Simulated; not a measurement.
# S: a two-dimensional strain map

The task, for S: map the energy over biaxial and axial strain.

Method: DFT r2SCAN, scalar-relativistic, plane waves, PAW.

## 1. The structure to begin with

The structure is cubic, space group Fm-3m (No. 225). The conventional cell has a = 3.989 Å, b = 3.989 Å, c = 3.989 Å, α = 90.00°, β = 90.00°, γ = 90.00°. S (site symmetry m-3m) has 12 S at 2.82 Å as nearest neighbours.

Structure file:

```cif
data_structure
_symmetry_space_group_name_H-M 'Fm-3m'
_symmetry_Int_Tables_number 225
_cell_length_a 3.9887
_cell_length_b 3.9887
_cell_length_c 3.9887
_cell_angle_alpha 90.000
_cell_angle_beta 90.000
_cell_angle_gamma 90.000
_cell_volume 63.46
loop_
_atom_site_label
_atom_site_type_symbol
_atom_site_symmetry_multiplicity
_atom_site_Wyckoff_symbol
_atom_site_fract_x
_atom_site_fract_y
_atom_site_fract_z
_atom_site_occupancy
S1 S 4 a 0.00000 0.00000 0.00000 1
```

The structure comes from the Materials Project (structure only).

## 2. Quick check of gap, pressure and forces

File input.yaml:

```yaml
crystal:
  lattice:
    - [0.0, 1.994350344, 1.994350344]
    - [1.994350344, 0.0, 1.994350344]
    - [1.994350344, 1.994350344, 0.0]
  atoms:
    - { symbol: S, position: [0.0, 0.0, 0.0] }
basis:
  ecutwfc: 500
kpoints:
  mp_grid: { grid: [8, 8, 8] }
hamiltonian:
  xc: r2scan
scf:
  occupations: { method: gaussian, width: 0.1 }
output:
  forces: true
  stress: true
  eigenvalues: true
```

Log, cut to the lines that bear on the results:

```text
Warning: RAYON_NUM_THREADS=1 ignored (pool sized by the plan → 1); use --threads N
[...]
Pseudopotentials: kind: paw
Pseudopotential: S, paw, valence charge 6, recommended cutoff 500 eV (meta_gga), S.paw
Functional definition: r2SCAN
[...]
Crystal: 1 atoms, lattice volume = 15.865 Å³
Basis set: ecut = 500 eV, 411 PW (Γ), exchange–correlation on 96×96×96 points (64 copies of the dense FFT grid, shifted against one another)
Bands: 7, of which v1, the nominal top of the filled ones, is band 3 counted from 1 (2 counted from 0)
Symmetry: 48 space group operations
Space group: Fm-3m (ITA 225), of the structure as read, at distance tolerance 2.5e-5 Å
k-points: 29 of 512
[...]
SCF iter   1: F=—  HF=-904.365587 eV  |F-HF|=—  |Δ(HF+E_count)|=         —  Δρ=5.42e-3  dr2=3.39e-3  dr2_τ=4.03e-3  ethr=1.77e-3  ⟨swp⟩=7.1  Hψ=1836  notcnv=0
[...]
SCF iter   6: F=-904.373765 eV  HF=-904.373765 eV  |F-HF|=2.98e-11  |Δ(HF+E_count)|=   1.45e-8  Δρ=4.75e-7  dr2=9.58e-12  dr2_τ=1.60e-12  ethr=1.00e-10  ⟨swp⟩=2.3  Hψ=727  notcnv=0
[...]
SCF converged after 6 iterations
Free energy (F): -904.373765 eV
[...]
E sigma→0 (E₀):  -904.371635 eV
Entropy (-TS):   -0.004259 eV (-4.259 meV/atom)
Fermi energy:    9.003028 eV
[...]
--- Forces (eV/Å), atoms counted from 1 ---
  atom   1  S      0.00000000     0.00000000     0.00000000
[...]
--- Stress (GPa, compression-positive) ---
        1.163924      -0.000000      -0.000000
        0.000000       1.163924      -0.000000
        0.000000      -0.000000       1.163924
  P = ⅓ Tr σ = 1.1639 GPa (11.639 kbar)
--- Band table (eV; the first three rows and the last of 29) ---
  k-point 0: bands = ["-8.6291", "12.2298", "12.2298", "12.2298", "21.2485", "21.2485", "21.2485"]
[...]
```

Run time: 1.5 s. Hardware: 1 thread of an Arm CPU, shared host; peak memory 0.29 GiB.

The cell is taken as given, not relaxed at this level.

## 3. Zero of the scan

Edit input.yaml of step 2 so:

```diff
@@ -10,3 +10,3 @@
 kpoints:
-  mp_grid: { grid: [8, 8, 8] }
+  mp_grid: { grid: [20, 20, 20] }
 hamiltonian:
@@ -14,3 +14,3 @@
 scf:
-  occupations: { method: gaussian, width: 0.1 }
+  occupations: { method: gaussian, width: 0.15 }
 output:
```

Log, cut to the lines that bear on the results:

```text
Warning: RAYON_NUM_THREADS=1 ignored (pool sized by the plan → 1); use --threads N
[...]
[... 3 set-up lines as earlier in the session ...]
[...]
Crystal: 1 atoms, lattice volume = 15.865 Å³
Basis set: ecut = 500 eV, 411 PW (Γ), exchange–correlation on 96×96×96 points (64 copies of the dense FFT grid, shifted against one another)
Bands: 7, of which v1, the nominal top of the filled ones, is band 3 counted from 1 (2 counted from 0)
[... 2 set-up lines as earlier in the session ...]
k-points: 256 of 8000
[...]
SCF iter   1: F=—  HF=-904.365880 eV  |F-HF|=—  |Δ(HF+E_count)|=         —  Δρ=5.53e-3  dr2=3.50e-3  dr2_τ=3.97e-3  ethr=1.77e-3  ⟨swp⟩=7.2  Hψ=16399  notcnv=0
[...]
SCF iter   6: F=-904.374269 eV  HF=-904.374269 eV  |F-HF|=2.56e-11  |Δ(HF+E_count)|=   1.31e-8  Δρ=5.32e-7  dr2=1.93e-11  dr2_τ=3.09e-12  ethr=7.47e-11  ⟨swp⟩=2.0  Hψ=5963  notcnv=0
[...]
SCF converged after 6 iterations
Free energy (F): -904.374269 eV
[...]
E sigma→0 (E₀):  -904.369817 eV
Entropy (-TS):   -0.008904 eV (-8.904 meV/atom)
Fermi energy:    8.862108 eV
[...]
--- Forces (eV/Å), atoms counted from 1 ---
  atom   1  S      0.00000000     0.00000000    -0.00000000
[...]
--- Stress (GPa, compression-positive) ---
        0.827753       0.000000      -0.000000
        0.000000       0.827753       0.000000
        0.000000      -0.000000       0.827753
  P = ⅓ Tr σ = 0.8278 GPa (8.278 kbar)
--- Band table (eV; the first three rows and the last of 256) ---
  k-point 0: bands = ["-8.6294", "12.2294", "12.2294", "12.2294", "21.2466", "21.2466", "21.2466"]
[...]
```

Run time: 5.4 s. Hardware: 1 thread of an Arm CPU, shared host; peak memory 0.35 GiB.

Reference values: F = -904.3743 eV; pressure 0.83 GPa; largest force 0.000 eV/Å; gap on the mesh none (metal).

## 4. The scan: a two-dimensional strain map

The cell is strained by p along both x and y and by q along z, with fractional coordinates fixed.

## 5. Point p = -0.080, q = -0.080

Edit input.yaml of step 3 so:

```diff
@@ -2,5 +2,5 @@
   lattice:
-    - [0.0, 1.994350344, 1.994350344]
-    - [1.994350344, 0.0, 1.994350344]
-    - [1.994350344, 1.994350344, 0.0]
+    - [0.0, 1.8348023165, 1.8348023165]
+    - [1.8348023165, 0.0, 1.8348023165]
+    - [1.8348023165, 1.8348023165, 0.0]
   atoms:
```

Log, cut to the lines that bear on the results:

```text
Warning: RAYON_NUM_THREADS=1 ignored (pool sized by the plan → 1); use --threads N
[...]
[... 3 set-up lines as earlier in the session ...]
[...]
Crystal: 1 atoms, lattice volume = 12.354 Å³
Basis set: ecut = 500 eV, 331 PW (Γ), exchange–correlation on 80×80×80 points (64 copies of the dense FFT grid, shifted against one another)
Bands: 7, of which v1, the nominal top of the filled ones, is band 3 counted from 1 (2 counted from 0)
[... 1 set-up line as earlier in the session ...]
Space group: Fm-3m (ITA 225), of the structure as read, at distance tolerance 2.3e-5 Å
k-points: 256 of 8000
[...]
SCF iter   1: F=—  HF=-904.024030 eV  |F-HF|=—  |Δ(HF+E_count)|=         —  Δρ=7.53e-3  dr2=5.55e-3  dr2_τ=6.46e-3  ethr=1.77e-3  ⟨swp⟩=6.0  Hψ=16182  notcnv=0
[...]
SCF iter   6: F=-904.046198 eV  HF=-904.046198 eV  |F-HF|=1.04e-9  |Δ(HF+E_count)|=   8.84e-8  Δρ=3.61e-6  dr2=1.21e-9  dr2_τ=6.58e-11  ethr=6.23e-10  ⟨swp⟩=3.1  Hψ=6796  notcnv=0
[...]
SCF converged after 6 iterations
Free energy (F): -904.046198 eV
[...]
E sigma→0 (E₀):  -904.043111 eV
Entropy (-TS):   -0.006176 eV (-6.176 meV/atom)
Fermi energy:    13.442646 eV
[...]
--- Forces (eV/Å), atoms counted from 1 ---
  atom   1  S      0.00000000    -0.00000000     0.00000000
[...]
--- Stress (GPa, compression-positive) ---
       35.648241      -0.000000      -0.000000
        0.000000      35.648241       0.000000
       -0.000000       0.000000      35.648241
  P = ⅓ Tr σ = 35.6482 GPa (356.482 kbar)
--- Band table (eV; the first three rows and the last of 256) ---
  k-point 0: bands = ["-7.1499", "18.4408", "18.4408", "18.4408", "25.7427", "25.7427", "25.7427"]
[...]
```

Run time: 3.6 s. Hardware: 1 thread of an Arm CPU, shared host; peak memory 0.31 GiB.

## 6. Point p = -0.080, q = 0.000

Edit input.yaml of step 5 so:

```diff
@@ -2,4 +2,4 @@
   lattice:
-    - [0.0, 1.8348023165, 1.8348023165]
-    - [1.8348023165, 0.0, 1.8348023165]
+    - [0.0, 1.8348023165, 1.994350344]
+    - [1.8348023165, 0.0, 1.994350344]
     - [1.8348023165, 1.8348023165, 0.0]
```

Log, cut to the lines that bear on the results:

```text
[...]
SCF converged after 6 iterations
Free energy (F): -904.255803 eV
[...]
E sigma→0 (E₀):  -904.252091 eV
Entropy (-TS):   -0.007424 eV (-7.424 meV/atom)
Fermi energy:    11.834427 eV
[...]
--- Forces (eV/Å), atoms counted from 1 ---
  atom   1  S      0.00000000     0.00000000     0.00000000
[...]
--- Stress (GPa, compression-positive) ---
       17.015310       0.000000       0.000000
        0.000000      17.015310       0.000000
        0.000000       0.000000      28.066144
  P = ⅓ Tr σ = 20.6989 GPa (206.989 kbar)
--- Band table (eV; the first three rows and the last of 641) ---
  k-point 0: bands = ["-7.6598", "16.0222", "16.2727", "16.2727", "23.3030", "24.7104", "24.7104"]
[...]
```

It took 9.8 s on 1 thread of an Arm CPU, shared host; peak memory 0.38 GiB.

## 7. Point p = -0.080, q = 0.080

Edit input.yaml of step 6 so:

```diff
@@ -2,4 +2,4 @@
   lattice:
-    - [0.0, 1.8348023165, 1.994350344]
-    - [1.8348023165, 0.0, 1.994350344]
+    - [0.0, 1.8348023165, 2.1538983715]
+    - [1.8348023165, 0.0, 2.1538983715]
     - [1.8348023165, 1.8348023165, 0.0]
```

Log, cut to the lines that bear on the results:

```text
[...]
SCF converged after 6 iterations
Free energy (F): -904.426819 eV
[...]
E sigma→0 (E₀):  -904.423147 eV
Entropy (-TS):   -0.007346 eV (-7.346 meV/atom)
Fermi energy:    10.435160 eV
[...]
--- Forces (eV/Å), atoms counted from 1 ---
  atom   1  S      0.00000000     0.00000000    -0.00000000
[...]
--- Stress (GPa, compression-positive) ---
        3.947855       0.000000       0.000000
        0.000000       3.947855       0.000000
        0.000000       0.000000      22.275890
  P = ⅓ Tr σ = 10.0572 GPa (100.572 kbar)
--- Band table (eV; the first three rows and the last of 641) ---
  k-point 0: bands = ["-8.1269", "13.7159", "14.4880", "14.4880", "21.3268", "23.9689", "23.9689"]
[...]
```

Run time: 11 s. Hardware: 1 thread of an Arm CPU, shared host; peak memory 0.41 GiB.

## 8. Point p = 0.000, q = -0.080

Edit input.yaml of step 7 so:

```diff
@@ -2,5 +2,5 @@
   lattice:
-    - [0.0, 1.8348023165, 2.1538983715]
-    - [1.8348023165, 0.0, 2.1538983715]
-    - [1.8348023165, 1.8348023165, 0.0]
+    - [0.0, 1.994350344, 1.8348023165]
+    - [1.994350344, 0.0, 1.8348023165]
+    - [1.994350344, 1.994350344, 0.0]
   atoms:
```

Log, cut to the lines that bear on the results:

```text
[...]
SCF converged after 6 iterations
Free energy (F): -904.360695 eV
[...]
E sigma→0 (E₀):  -904.356527 eV
Entropy (-TS):   -0.008336 eV (-8.336 meV/atom)
Fermi energy:    10.323597 eV
[...]
--- Forces (eV/Å), atoms counted from 1 ---
  atom   1  S      0.00000000     0.00000000    -0.00000000
[...]
--- Stress (GPa, compression-positive) ---
       12.409990      -0.000000      -0.000000
       -0.000000      12.409990       0.000000
       -0.000000       0.000000       2.920179
  P = ⅓ Tr σ = 9.2467 GPa (92.467 kbar)
--- Band table (eV; the first three rows and the last of 641) ---
  k-point 0: bands = ["-8.1493", "14.1248", "14.1248", "14.1508", "22.3267", "22.3267", "23.5772"]
[...]
```

Wall time 12 s (1 thread of an Arm CPU, shared host); peak memory 0.39 GiB.

## 9. At p = 0.000, q = 0.080

Edit input.yaml of step 8 so:

```diff
@@ -2,4 +2,4 @@
   lattice:
-    - [0.0, 1.994350344, 1.8348023165]
-    - [1.994350344, 0.0, 1.8348023165]
+    - [0.0, 1.994350344, 2.1538983715]
+    - [1.994350344, 0.0, 2.1538983715]
     - [1.994350344, 1.994350344, 0.0]
```

Log, cut to the lines that bear on the results:

```text
Warning: RAYON_NUM_THREADS=1 ignored (pool sized by the plan → 1); use --threads N
[...]
[... 3 set-up lines as earlier in the session ...]
[...]
Crystal: 1 atoms, lattice volume = 17.134 Å³
Basis set: ecut = 500 eV, 443 PW (Γ), exchange–correlation on 96×96×96 points (64 copies of the dense FFT grid, shifted against one another)
Bands: 7, of which v1, the nominal top of the filled ones, is band 3 counted from 1 (2 counted from 0)
Symmetry: 16 space group operations
Space group: I4/mmm (ITA 139), of the structure as read, at distance tolerance 2.6e-5 Å
k-points: 641 of 8000
[...]
SCF iter   1: F=—  HF=-904.373622 eV  |F-HF|=—  |Δ(HF+E_count)|=         —  Δρ=5.50e-3  dr2=3.28e-3  dr2_τ=3.97e-3  ethr=1.77e-3  ⟨swp⟩=7.3  Hψ=41231  notcnv=0
[...]
SCF iter   6: F=-904.379383 eV  HF=-904.379383 eV  |F-HF|=1.48e-10  |Δ(HF+E_count)|=   1.35e-8  Δρ=1.29e-6  dr2=2.00e-10  dr2_τ=1.92e-11  ethr=2.24e-10  ⟨swp⟩=2.6  Hψ=15780  notcnv=0
[...]
SCF converged after 6 iterations
Free energy (F): -904.379383 eV
[...]
E sigma→0 (E₀):  -904.374381 eV
Entropy (-TS):   -0.010005 eV (-10.005 meV/atom)
Fermi energy:    7.673790 eV
[...]
--- Forces (eV/Å), atoms counted from 1 ---
  atom   1  S      0.00000000     0.00000000     0.00000000
[...]
--- Stress (GPa, compression-positive) ---
       -7.464988       0.000000       0.000000
        0.000000      -7.464988       0.000000
        0.000000       0.000000       0.768688
  P = ⅓ Tr σ = -4.7204 GPa (-47.204 kbar)
--- Band table (eV; the first three rows and the last of 641) ---
  k-point 0: bands = ["-9.0585", "10.4668", "10.6634", "10.6634", "19.3605", "20.4799", "20.4800"]
[...]
```

Wall time 12 s (1 thread of an Arm CPU, shared host); peak memory 0.43 GiB.

[end of part 1 of 2]
